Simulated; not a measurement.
# TePt: other elements on the same sites, part 2 of 3

Aim: put other elements on the sites of TePt (Pt → Ni, Te → O; Te → I), relax each crystal within the symmetry of the start, and see how size, gap and stability follow.

DFT PBEsol, scalar-relativistic, plane waves, PAW. The steps go on from the part before.

**5. Relaxing cell and atoms (NiO)**

input.yaml reads:

```yaml
crystal:
  lattice:
    - [2.8207348661, 0.0, 0.0]
    - [-1.4103674331, 2.4428280513, 0.0]
    - [0.0, 0.0, 5.0023639506]
  atoms:
    - { symbol: O, position: [0.3333333333, 0.6666666667, 0.25] }
    - { symbol: O, position: [0.6666666667, 0.3333333333, 0.75] }
    - { symbol: Ni, position: [0.0, 0.0, 0.0], spin: 0.23 }
    - { symbol: Ni, position: [0.0, 0.0, 0.5], spin: 0.23 }
basis:
  ecutwfc: 420
kpoints:
  mp_grid: { grid: [18, 18, 8] }
hamiltonian:
  xc: pbesol
scf:
  occupations: { method: gaussian, width: 0.1 }
output:
  forces: true
  stress: true
  eigenvalues: true
  populations: true
magnetization:
  spin_polarized: true
relax:
  adjacent_minimum: "off"
  f_tol: 0.01
  max_steps: 60
  cell: { stress_tol: 0.1 }
```

The run is started by

```sh
> dft run input.yaml --threads 1 --pin off --max-ram 2560MiB --backend cpu --events-out ev --progress --plain --runs-dir out
```

The log of the run:

```text
Warning: RAYON_NUM_THREADS=1 ignored (pool sized by the plan → 1); use --threads N
Engine: dft, x86_64-unknown-linux-gnu
Pseudopotentials: kind: paw
Pseudopotential: O, paw, valence charge 6, recommended cutoff 420 eV (normal), O.paw
Pseudopotential: Ni, paw, valence charge 18, recommended cutoff 420 eV (normal), Ni.paw
Functional definition: PBEsol
  exchange = pbesol_x
  correlation = pbesol_c
Crystal: 4 atoms, lattice volume = 34.469 Å³
Basis set: ecut = 420 eV, 677 PW (Γ), exchange–correlation on 40×40×72 points (8 copies of the dense FFT grid, shifted against one another)
Bands: 30, of which v1, the nominal top of the filled ones, is band 24 counted from 1 (23 counted from 0)
Symmetry: 24 space group operations
Space group: P63/mmc (ITA 194), of the structure as read, at distance tolerance 3.3e-5 Å
Magnetic group: BNS 194.263 (UNI 1493), of the structure as read, at distance tolerance 3.3e-5 Å
k-points: 185 of 2592
Non-local potential: O, projectors of the file, l = 0: 2, l = 1: 2, l = 2: 1
Non-local potential: Ni, projectors of the file, l = 0: 3, l = 1: 2, l = 2: 3, l = 3: 1
PAW form: soft (Blöchl's): semilocal exchange-correlation on the pseudo side does not see the compensation charge
PAW frozen core: O, regenerated for the run's functional, and the local potential with it (the file was generated under x = pbe(κ = 0.804, μ = 0.2195149727645171), c = pbe(β = 0.06672455060314922))
PAW frozen core: Ni, regenerated for the run's functional, and the local potential with it (the file was generated under x = pbe(κ = 0.804, μ = 0.2195149727645171), c = pbe(β = 0.06672455060314922))
PAW one-centre angular grid: O, 110 points (default); XC on 64 Gauss nodes
PAW one-centre angular grid: Ni, 590 points (default); XC on 64 Gauss nodes
Initial density: superposition of atomic densities (chi_scale 0.1, normalization cell, long waves kept (reshape's long-wave potential 0.00 eV rms))
Starting moments: Σ|m| = 0.46 μB on 2 of 4 sites
Initial wavefunctions: pseudopotential atomic-orbital guess
Functional: x = pbesol(κ = 0.804, μ = 0.12345679012345678), c = pbesol(β = 0.046)
SCF iter   1: F=—  HF=-12725.342665 eV  |F-HF|=—  |Δ(HF+E_count)|=         —  Δρ=1.36e-1 (↑1.24e-1 ↓1.36e-1)  dr2=1.70e1  dr2_m=1.62e-2  M=0.349 μB ∫|m|=0.349 μB  β_m=0.30  ethr=3.10e-3  ⟨swp⟩=5.1  Hψ=37659  notcnv=0
Mixer restart at iter 1: flushing history
preconditioner: auto → Kerker (q_TF=auto, 2.883 Å⁻¹)  [metal: Δε(μ)=0.003 eV  Ē_g=11.130 eV  σ=0.100 eV  W_gap=0.02  n_scr=22 (ndim 8)  ℏωp=35.8 eV  f_vac=0.000  D(μ)=2.94/eV (n_scr^D=36)]
spin=Collinear: Kerker preconditioning applied to the charge; magnetization (m = ρ↑ − ρ↓) channel mixes plain (no charge-response kernel on spin).
SCF iter   2: F=—  HF=-12727.084570 eV  |F-HF|=—  |Δ(HF+E_count)|=    1.74e0  Δρ=4.93e-2 (↑4.23e-2 ↓4.93e-2)  dr2=2.12e0  dr2_m=5.35e-3  M=0.402 μB ∫|m|=0.402 μB  β_m=0.36  ethr=3.10e-3  ⟨swp⟩=3.0  Hψ=25606  notcnv=0  defer=408
SCF iter   3: F=—  HF=-12728.153075 eV  |F-HF|=—  |Δ(HF+E_count)|=    1.07e0  Δρ=2.87e-2 (↑2.44e-2 ↓2.87e-2)  dr2=8.10e-1  dr2_m=2.34e-3  M=0.398 μB ∫|m|=0.398 μB  β_m=0.53  ethr=3.10e-3  ⟨swp⟩=2.1  Hψ=15754  notcnv=0  defer=381
SCF iter   4: F=—  HF=-12728.500656 eV  |F-HF|=—  |Δ(HF+E_count)|=   3.48e-1  Δρ=1.08e-2 (↑1.08e-2 ↓9.27e-3)  dr2=5.45e-2  dr2_m=4.48e-4  M=0.383 μB ∫|m|=0.385 μB  β_m=0.77  ethr=1.69e-3  ⟨swp⟩=2.4  Hψ=16584  notcnv=0  defer=381
SCF iter   5: F=—  HF=-12728.524805 eV  |F-HF|=—  |Δ(HF+E_count)|=         —  Δρ=5.07e-3 (↑5.07e-3 ↓3.48e-3)  dr2=9.61e-3  dr2_m=2.62e-3  M=0.329 μB ∫|m|=0.332 μB  β_m=0.77  ethr=1.14e-4  ⟨swp⟩=2.6  Hψ=22535  notcnv=0  defer=375
Mixer restart at iter 5: flushing history
SCF iter   6: F=—  HF=-12728.525099 eV  |F-HF|=—  |Δ(HF+E_count)|=   2.94e-4  Δρ=3.57e-3 (↑3.57e-3 ↓2.31e-3)  dr2=1.84e-3  dr2_m=2.21e-3  M=0.294 μB ∫|m|=0.298 μB  β_m=0.88  ethr=2.00e-5  ⟨swp⟩=2.0  Hψ=13996  notcnv=0  defer=375
SCF iter   7: F=—  HF=-12728.525261 eV  |F-HF|=—  |Δ(HF+E_count)|=   1.62e-4  Δρ=2.06e-3 (↑2.05e-3 ↓2.06e-3)  dr2=5.52e-4  dr2_m=1.19e-3  M=0.260 μB ∫|m|=0.263 μB  β_m=0.66  ethr=3.84e-6  ⟨swp⟩=2.5  Hψ=16323  notcnv=0  defer=375
SCF iter   8: F=—  HF=-12728.525388 eV  |F-HF|=—  |Δ(HF+E_count)|=   1.26e-4  Δρ=1.61e-3 (↑1.45e-3 ↓1.61e-3)  dr2=2.87e-5  dr2_m=7.32e-4  M=0.213 μB ∫|m|=0.216 μB  β_m=0.46  ethr=1.15e-6  ⟨swp⟩=2.0  Hψ=16589  notcnv=0  defer=375
SCF iter   9: F=—  HF=-12728.525473 eV  |F-HF|=—  |Δ(HF+E_count)|=   8.51e-5  Δρ=1.00e-3 (↑9.15e-4 ↓1.00e-3)  dr2=3.23e-5  dr2_m=2.82e-4  M=0.152 μB ∫|m|=0.153 μB  β_m=0.99  ethr=5.98e-8  ⟨swp⟩=2.1  Hψ=20077  notcnv=0  defer=375
SCF iter  10: F=—  HF=-12728.525601 eV  |F-HF|=—  |Δ(HF+E_count)|=   1.28e-4  Δρ=6.46e-4 (↑6.46e-4 ↓2.71e-4)  dr2=2.26e-4  dr2_m=1.74e-5  M=0.057 μB ∫|m|=0.057 μB  β_m=0.99  ethr=5.98e-8  ⟨swp⟩=2.6  Hψ=21832  notcnv=0  defer=375
SCF iter  11: F=—  HF=-12728.525718 eV  |F-HF|=—  |Δ(HF+E_count)|=   1.17e-4  Δρ=1.04e-3 (↑7.92e-4 ↓1.04e-3)  dr2=6.08e-4  dr2_m=6.85e-6  M=0.035 μB ∫|m|=0.036 μB  β_m=0.71  ethr=5.98e-8  ⟨swp⟩=3.0  Hψ=22652  notcnv=0  defer=375  recentre
SCF iter  12: F=—  HF=-12728.525573 eV  |F-HF|=—  |Δ(HF+E_count)|=   1.45e-4  Δρ=1.91e-4 (↑1.91e-4 ↓9.61e-5)  dr2=6.55e-6  dr2_m=5.62e-6  M=0.023 μB ∫|m|=0.023 μB  β_m=0.85  ethr=5.98e-8  ⟨swp⟩=2.7  Hψ=21106  notcnv=0  defer=375
SCF iter  13: F=—  HF=-12728.525572 eV  |F-HF|=—  |Δ(HF+E_count)|=   1.83e-6  Δρ=2.56e-5 (↑2.56e-5 ↓1.95e-5)  dr2=3.14e-7  dr2_m=7.06e-8  M=0.002 μB ∫|m|=0.002 μB  β_m=0.93  ethr=1.36e-8  ⟨swp⟩=2.2  Hψ=19349  notcnv=0  defer=375
SCF iter  14: F=—  HF=-12728.525572 eV  |F-HF|=—  |Δ(HF+E_count)|=   1.70e-7  Δρ=4.72e-6 (↑4.38e-6 ↓4.72e-6)  dr2=1.82e-8  dr2_m=1.42e-9  M=0.000 μB ∫|m|=0.000 μB  β_m=0.96  ethr=6.54e-10  ⟨swp⟩=2.1  Hψ=17379  notcnv=0  defer=375
SCF iter  15: F=—  HF=-12728.525572 eV  |F-HF|=—  |Δ(HF+E_count)|=   4.54e-9  Δρ=2.07e-6 (↑1.09e-6 ↓2.07e-6)  dr2=2.73e-9  dr2_m=1.51e-10  M=0.000 μB ∫|m|=0.000 μB  β_m=0.98  ethr=3.80e-11  ⟨swp⟩=2.5  Hψ=17913  notcnv=0  defer=375
SCF iter  16: F=-12728.525572 eV  HF=-12728.525572 eV  |F-HF|=5.73e-10  |Δ(HF+E_count)|=  3.64e-10  Δρ=9.31e-7 (↑7.32e-7 ↓9.31e-7)  dr2=7.09e-10  dr2_m=1.27e-11  M=0.000 μB ∫|m|=0.000 μB  ethr=5.68e-12  ⟨swp⟩=6.5  Hψ=38160  notcnv=0
WARN: the starting moments were not kept: the SCF closed with an absolute magnetisation of 1.0e-4 μB, where they sum to 0.46 μB in size (2 sites). That is at most 0.1 of that sum. Measured as dr2_m measures the in/out step, that magnetisation stands 1.1e-8 eV from none, at or under the dr2_threshold of 1.0e-7 eV: it is no larger than a step whose dr2_m would equal this threshold. The system may hold no moment; this SCF shows only that its start led to no more than that. To try another start: raise the starting moments (crystal.atoms[].spin, magnetization.per_species, magnetization.initial_magnetization, or on a non-collinear deck that types none of these the spinor_matrix: blocks that start its atoms; where the total moment is fixed, keep their sum and leave initial_magnetization as it is; typed ones take the place of any that the run laid by itself, positive ones on a crystal's lanthanoids without a Hubbard term where scf.initial_density.shell_occupations: [] is typed) or, if the notice of its spin-set hold's release reads "site moments contracting" or "site moments show no strong build", lengthen the hold (scf.mixing.spin_hold: { on: { confirm: 4 } }). Each may lead to a state that holds a moment. A second SCF, from the converged charge density, with the starting moments and any scf.initial_density.shell_occupations laid on it anew, would have followed, and was not run: the deck does not ask for one (magnetization.retry_lost_moments is false, the default). To let it run, set magnetization.retry_lost_moments: true and run the deck again, where that key's refused combinations let it; where memory then withholds it, that run's warning says so.
SCF 1 converged in 16 iterations: F = -12728.525572 eV  dr2 = 7.09e-10
relax step   1: F+E_penalty+E_count = -12728.52557174 eV  Δ(F+E_penalty+E_count) = +0.000e0 eV  max|allowed force component| = 9.252e-18 eV/Å  Δτ_max = 0.0000 Å  P = -0.092 GPa  Ω = 34.469 Å³  (16 SCF iters, dr2 threshold 1.00e-7 eV, accepted)
Crystal: 4 atoms, lattice volume = 34.462 Å³
Initial density: handed on by an earlier stage of this run
Starting moments: Σ|m| = 0.46 μB on 2 of 4 sites; this step starts from the density that it was given
Initial wavefunctions: those handed on with the density
iter 1 solved again at ethr=4.83e-10 eV; its pass at ethr=3.10e-3 eV (dr2=2.32e-7 eV) is discarded
SCF iter   1: F=—  HF=-12728.525615 eV  |F-HF|=—  |Δ(HF+E_count)|=         —  Δρ=2.53e-5 (↑2.29e-5 ↓2.53e-5)  dr2=2.95e-7  dr2_m=4.67e-9  M=0.000 μB ∫|m|=0.000 μB  β_m=0.65  ethr=4.83e-10  ⟨swp⟩=3.0  Hψ=50603  notcnv=0
preconditioner: auto → none  [metal: Δε(μ)=0.006 eV  Ē_g=11.500 eV  σ=0.100 eV  W_gap=0.04  n_scr=2 (ndim 8)  ℏωp=35.8 eV  f_vac=0.000  D(μ)=3.60/eV (n_scr^D=36)]
SCF iter   2: F=—  HF=-12728.525615 eV  |F-HF|=—  |Δ(HF+E_count)|=   7.51e-8  Δρ=1.92e-5 (↑1.79e-5 ↓1.92e-5)  dr2=3.68e-7  dr2_m=8.16e-10  M=0.000 μB ∫|m|=0.000 μB  β_m=0.30  ethr=4.83e-10  ⟨swp⟩=2.0  Hψ=17031  notcnv=0
SCF iter   3: F=—  HF=-12728.525615 eV  |F-HF|=—  |Δ(HF+E_count)|=   1.95e-8  Δρ=8.79e-6 (↑7.56e-6 ↓8.79e-6)  dr2=2.29e-8  dr2_m=1.10e-9  M=0.000 μB ∫|m|=0.000 μB  β_m=0.39  ethr=4.83e-10  ⟨swp⟩=2.0  Hψ=16011  notcnv=0
SCF iter   4: F=—  HF=-12728.525615 eV  |F-HF|=—  |Δ(HF+E_count)|=   1.18e-7  Δρ=4.01e-6 (↑3.01e-6 ↓4.01e-6)  dr2=1.33e-8  dr2_m=1.97e-10  M=0.000 μB ∫|m|=0.000 μB  β_m=0.41  ethr=4.77e-11  ⟨swp⟩=2.6  Hψ=16675  notcnv=0
SCF iter   5: F=—  HF=-12728.525615 eV  |F-HF|=—  |Δ(HF+E_count)|=   4.38e-8  Δρ=2.21e-6 (↑1.46e-6 ↓2.21e-6)  dr2=4.23e-9  dr2_m=8.78e-11  M=0.000 μB ∫|m|=0.000 μB  β_m=0.71  ethr=2.76e-11  ⟨swp⟩=2.0  Hψ=14578  notcnv=0
SCF iter   6: F=-12728.525615 eV  HF=-12728.525615 eV  |F-HF|=1.27e-10  |Δ(HF+E_count)|=   3.17e-8  Δρ=6.98e-7 (↑3.97e-7 ↓6.98e-7)  dr2=1.70e-10  dr2_m=1.00e-11  M=0.000 μB ∫|m|=0.000 μB  ethr=8.80e-12  ⟨swp⟩=2.0  Hψ=38934  notcnv=0
the starting moments were not kept: the SCF closed with an absolute magnetisation of 1.1e-4 μB, where they sum to 0.46 μB in size (2 sites). That is at most 0.1 of that sum. Measured as dr2_m measures the in/out step, that magnetisation stands 1.2e-8 eV from none, at or under the dr2_threshold of 3.5e-8 eV: it is no larger than a step whose dr2_m would equal this threshold.
SCF 2 converged in 6 iterations: F = -12728.525615 eV  dr2 = 1.70e-10
relax step   2: F+E_penalty+E_count = -12728.52561484 eV  Δ(F+E_penalty+E_count) = -4.310e-5 eV  max|allowed force component| = 9.599e-17 eV/Å  Δτ_max = 0.0000 Å  P = -0.047 GPa  Ω = 34.462 Å³  energy of the carried Pulay correction = +3.789e-5 eV  (6 SCF iters, dr2 threshold 3.54e-8 eV, accepted)
Initial wavefunctions: pseudopotential atomic-orbital guess (no wavefunctions were taken with the density)
iter 1 solved again at ethr=9.75e-9 eV; its pass at ethr=3.10e-3 eV (dr2=4.68e-6 eV) is discarded
SCF iter   1: F=—  HF=-12728.525569 eV  |F-HF|=—  |Δ(HF+E_count)|=         —  Δρ=1.52e-6 (↑1.52e-6 ↓1.39e-6)  dr2=3.88e-10  dr2_m=1.09e-10  M=0.000 μB ∫|m|=0.000 μB  β_m=0.65  ethr=9.75e-9  ⟨swp⟩=3.4  Hψ=70488  notcnv=0
preconditioner: auto → none  [metal: Δε(μ)=0.006 eV  Ē_g=11.501 eV  σ=0.100 eV  W_gap=0.04  n_scr=2 (ndim 8)  ℏωp=35.8 eV  f_vac=0.000  D(μ)=3.60/eV (n_scr^D=36)]
SCF iter   2: F=—  HF=-12728.525569 eV  |F-HF|=—  |Δ(HF+E_count)|=   3.41e-9  Δρ=8.35e-7 (↑8.35e-7 ↓6.07e-7)  dr2=6.86e-11  dr2_m=9.32e-11  M=0.000 μB ∫|m|=0.000 μB  β_m=0.65  ethr=1.00e-12  ⟨swp⟩=3.0  Hψ=28582  notcnv=0
SCF iter   3: F=—  HF=-12728.525569 eV  |F-HF|=—  |Δ(HF+E_count)|=  2.49e-10  Δρ=9.55e-7 (↑3.61e-7 ↓9.55e-7)  dr2=2.98e-10  dr2_m=7.63e-11  M=0.000 μB ∫|m|=0.000 μB  β_m=0.69  ethr=1.00e-12  ⟨swp⟩=1.7  Hψ=11947  notcnv=0
SCF iter   4: F=—  HF=-12728.525569 eV  |F-HF|=—  |Δ(HF+E_count)|=  4.55e-11  Δρ=6.20e-7 (↑6.20e-7 ↓3.76e-7)  dr2=2.56e-11  dr2_m=7.09e-11  M=0.000 μB ∫|m|=0.000 μB  β_m=0.85  ethr=1.00e-12  ⟨swp⟩=2.2  Hψ=15954  notcnv=0
SCF iter   5: F=—  HF=-12728.525569 eV  |F-HF|=—  |Δ(HF+E_count)|=  4.73e-11  Δρ=4.57e-7 (↑4.57e-7 ↓3.73e-7)  dr2=1.71e-10  dr2_m=4.60e-12  M=0.000 μB ∫|m|=0.000 μB  β_m=0.92  ethr=1.00e-12  ⟨swp⟩=1.1  Hψ=11123  notcnv=0
SCF iter   6: F=—  HF=-12728.525569 eV  |F-HF|=—  |Δ(HF+E_count)|=  5.46e-12  Δρ=8.68e-7 (↑8.68e-7 ↓5.45e-7)  dr2=4.09e-10  dr2_m=9.49e-12  M=0.000 μB ∫|m|=0.000 μB  β_m=0.78  ethr=1.00e-12  ⟨swp⟩=2.2  Hψ=16391  notcnv=0  recentre
SCF iter   7: F=—  HF=-12728.525569 eV  |F-HF|=—  |Δ(HF+E_count)|=  1.67e-10  Δρ=3.64e-7 (↑3.64e-7 ↓2.96e-7)  dr2=1.22e-10  dr2_m=1.01e-12  M=0.000 μB ∫|m|=0.000 μB  β_m=0.88  ethr=1.00e-12  ⟨swp⟩=1.5  Hψ=13435  notcnv=0
SCF iter   8: F=-12728.525569 eV  HF=-12728.525569 eV  |F-HF|=6.37e-11  |Δ(HF+E_count)|=  1.69e-10  Δρ=2.46e-7 (↑2.46e-7 ↓2.40e-7)  dr2=6.58e-11  dr2_m=5.56e-15  M=0.000 μB ∫|m|=0.000 μB  ethr=1.00e-12  ⟨swp⟩=2.3  Hψ=36005  notcnv=0
the starting moments were not kept: the SCF closed with an absolute magnetisation of 2.1e-6 μB, where they sum to 0.46 μB in size (2 sites). That is at most 0.1 of that sum. Measured as dr2_m measures the in/out step, that magnetisation stands 4.5e-12 eV from none, at or under the dr2_threshold of 1.6e-10 eV: it is no larger than a step whose dr2_m would equal this threshold.
SCF 3 converged in 8 iterations: F = -12728.525569 eV  dr2 = 6.58e-11
relax step   3: F+E_penalty+E_count = -12728.52556907 eV  Δ(F+E_penalty+E_count) = +4.577e-5 eV  max|allowed force component| = 7.980e-17 eV/Å  Δτ_max = 0.0000 Å  P = -0.048 GPa  Ω = 34.462 Å³  stress off target by 6.50e-2 GPa  SCF on the basis re-selected at this cell (its energy is not comparable with the rows above)  (8 SCF iters)
basis re-selected at this cell: Δ(F+E_penalty+E_count) = +4.577e-5 eV, ΔP = -0.002 GPa vs the last step (what re-selecting the basis moved, of the pressure what is left beyond the Pulay correction that the steps carried, after the strain that the cell walked since its last selection, with what the two solves' SCF thresholds leave and, on support functions, any second-order correction that the steps lacked; it is no measure of the basis error at this ecutwfc). This SCF's stress stands 6.50e-2 GPa from its target on what of the cell is left free (relax.cell.stress_tol is 1.00e-1 GPa) and its largest allowed force component is 7.98e-17 eV/Å (relax.f_tol is 1.00e-2 eV/Å): within both
SCF converged after 8 iterations
Magnetization: 0.0000 μB (24.0000 up, 24.0000 down)
Absolute magnetization: 0.0000 μB (∫|ρ↑−ρ↓|, with the PAW one-centre terms)
Spin contamination: 0.0000 ħ² per cell (⟨S²⟩ above its minimum at these occupations)
Per-site moments (μB) at R_I (Å): [(1.7206694171454762e-7, 0.8469435062644595), (1.720669416327189e-7, 0.8469435062644592), (8.553153290839233e-7, 0.8469435062644592), (8.553153290024468e-7, 0.8469435062644595)]
Free energy (F): -12728.525569 eV
Harris-Foulkes:  -12728.525569 eV  (|F-HF|=6.37e-11)
Internal energy: -12728.507564 eV  (E = F + TS)
E sigma→0 (E₀):  -12728.516566 eV
Entropy (-TS):   -0.018005 eV (-4.501 meV/atom)
Fermi energy:    15.461419 eV
--- Per-component energies (eV) ---
  E_band       = -605.217210
  E_kinetic    = 909.620168
  E_local      = -7903.170232  (includes V_loc(G=0)·N_el)
  E_nonlocal   = 1388.183720
  E_hartree    = 3267.984492
  E_xc         = -311.286232
  E_vxc        = -401.330102  (∫ρ·V_xc dr)
  E_paw        = -3503.579239  (= ΣΔE_a)
  E_vpaw       = -1134.496263  (= ΣTr[D̂ρ^β])
  E_aug_tail   = 0.005823  (compensation charges beyond the density's cutoff)
  E_ewald      = -6576.731217
  E_core_change = 0.465154  (= ΣΔE_core)
  E_smearing   = -0.018005  (= −TS)
  E_closure    = 0.000000  (closes the sum)
  Σ components = -12728.525569   (vs F -12728.525569, Δ=0.00e0)
--- Forces (eV/Å), atoms counted from 1 ---
  atom   1  O      0.00000000     0.00000000     0.00000000
  atom   2  O     -0.00000000    -0.00000000     0.00000000
  atom   3  Ni     0.00000000    -0.00000000     0.00000000
  atom   4  Ni     0.00000000     0.00000000     0.00000000
  max |Σ_I F_I| component: 1.39e-17 eV/Å
--- Stress (GPa, compression-positive) ---
       -0.064990       0.000000       0.000000
        0.000000      -0.064990       0.000000
        0.000000       0.000000      -0.014582
  P = ⅓ Tr σ = -0.0482 GPa (-0.482 kbar)
--- Band table (eV; the first three rows and the last of 370) ---
  k-point 0 ↑: bands = ["-87.4950", "-87.4837", "-48.1965", "-48.0775", "-48.0104", "-48.0104", "-47.9996", "-47.9996", "-5.5812", "-4.2549", "6.4349", "9.8611", "9.8611", "11.5697", "12.1385", "12.2106", "12.2106", "13.4828", "13.4828", "13.5128", "13.5128", "14.4048", "14.4048", "15.1768", "16.4896", "16.4896", "17.1873", "21.6453", "24.9241", "31.4043"]
  k-point 1 ↑: bands = ["-87.4945", "-87.4842", "-48.1920", "-48.0821", "-48.0100", "-48.0100", "-48.0001", "-48.0001", "-5.5383", "-4.3155", "6.5801", "9.9130", "9.9130", "11.0972", "11.9836", "11.9836", "12.4372", "13.5080", "13.5080", "13.7057", "13.7057", "14.4259", "14.4259", "15.0541", "16.4217", "16.4217", "17.4466", "21.5533", "25.0482", "31.4990"]
  k-point 2 ↑: bands = ["-87.4933", "-87.4854", "-48.1792", "-48.0950", "-48.0089", "-48.0089", "-48.0012", "-48.0012", "-5.4135", "-4.4823", "6.9975", "10.0681", "10.0681", "10.2720", "11.5393", "11.5393", "12.8441", "13.5802", "13.5802", "13.9324", "13.9324", "14.6074", "14.6074", "14.7222", "16.2229", "16.2229", "18.1116", "21.2331", "25.4610", "30.0661"]
  k-point 184 ↓: bands = ["-87.4848", "-87.4848", "-48.1301", "-48.1301", "-48.0362", "-48.0362", "-48.0359", "-48.0359", "-3.8222", "-3.8222", "8.1004", "8.1004", "8.7077", "8.7077", "9.3800", "9.3800", "13.7018", "13.7018", "14.2648", "14.2648", "14.4994", "14.4994", "14.7281", "14.7281", "16.6200", "16.6200", "24.0818", "24.0818", "24.8921", "24.8921"]
--- Relaxed structure (2 steps of the walk, 2 accepted, 1 SCFs on fresh bases) ---
  F+E_penalty+E_count = -12728.52556907 eV   max|allowed force component| = 7.980e-17 eV/Å   (the final SCF, on the basis selected at the relaxed cell)
  cell:  # Å, volume = 34.4616 Å³
    - [2.820330928781794, 2.8863333009524835e-11, 0.0]
    - [-1.4101654644158936, 2.442478231389562, 0.0]
    - [0.0, 0.0, 5.0027083663107295]
  atoms:
    - { symbol: O, position: [0.3333333333333334, 0.6666666666666669, 0.25000000000000006] }
    - { symbol: O, position: [0.6666666666666667, 0.33333333333333337, 0.7500000000000002] }
    - { symbol: Ni, position: [3.2918840295163526e-36, 6.672671178166612e-36, 0.0] }
    - { symbol: Ni, position: [3.161720829021934e-36, 6.056732300179949e-36, 0.5000000000000001] }
--- Löwdin populations: 4 sites ---
  site symbol       q [e]    m [muB]
     0      O      6.7918     0.0000
     1      O      6.7918     0.0000
     2     Ni     17.0933     0.0000
     3     Ni     17.0933     0.0000
  spilling = 0.004789 (of n_electrons = 48.000000)
```

Run time: 41 s. Hardware: 1 thread of Intel Xeon 6975P-C (Granite Rapids), shared host; peak memory 0.63 GiB.

Relaxation path:

| step | E - E(step 1) (eV/cell) | largest force component (eV/Å) | pressure (GPa) | volume (Å³) |
| --- | --- | --- | --- | --- |
| 1 | 0.0000 | 0.0000 | -0.09 | 34.47 |
| 2 | 0.0000 | 0.0000 | -0.05 | 34.46 |
| 3 | 0.0000 | 0.0000 | -0.05 | 34.46 |

Step 1 is the start. Step 3 repeats the geometry before it on a plane-wave basis chosen anew for that cell, so its energy need not be comparable with the rows above.

|  | before | after | change |
| --- | --- | --- | --- |
| a (Å) | 2.821 | 2.820 | 0.0 % |
| b (Å) | 2.821 | 2.820 | 0.0 % |
| c (Å) | 5.002 | 5.003 | 0.0 % |
| volume (Å³/atom) | 8.62 | 8.62 | 0.0 % |
| shortest distance (Å) | 2.053 | 2.053 | 0.0 % |
| space group (0.01 Å) | P6_3/mmc | P6_3/mmc | same |

Forces and stress were held to the start's 24 operations: a distortion of lower symmetry was not tested.

Per atom:

```csv
atom,Löwdin electrons
O1,6.79
O2,6.79
Ni3,17.09
Ni4,17.09
```

The Löwdin counts miss 0.23 of the 48 electrons, which the atomic orbitals do not span, so they are no charges.

**6. The substitution Te → I**

The start of PtI: fractional positions of relaxed TePt, cell scaled by 1.002, a guess from tabulated radii.

[end of part 2 of 3]
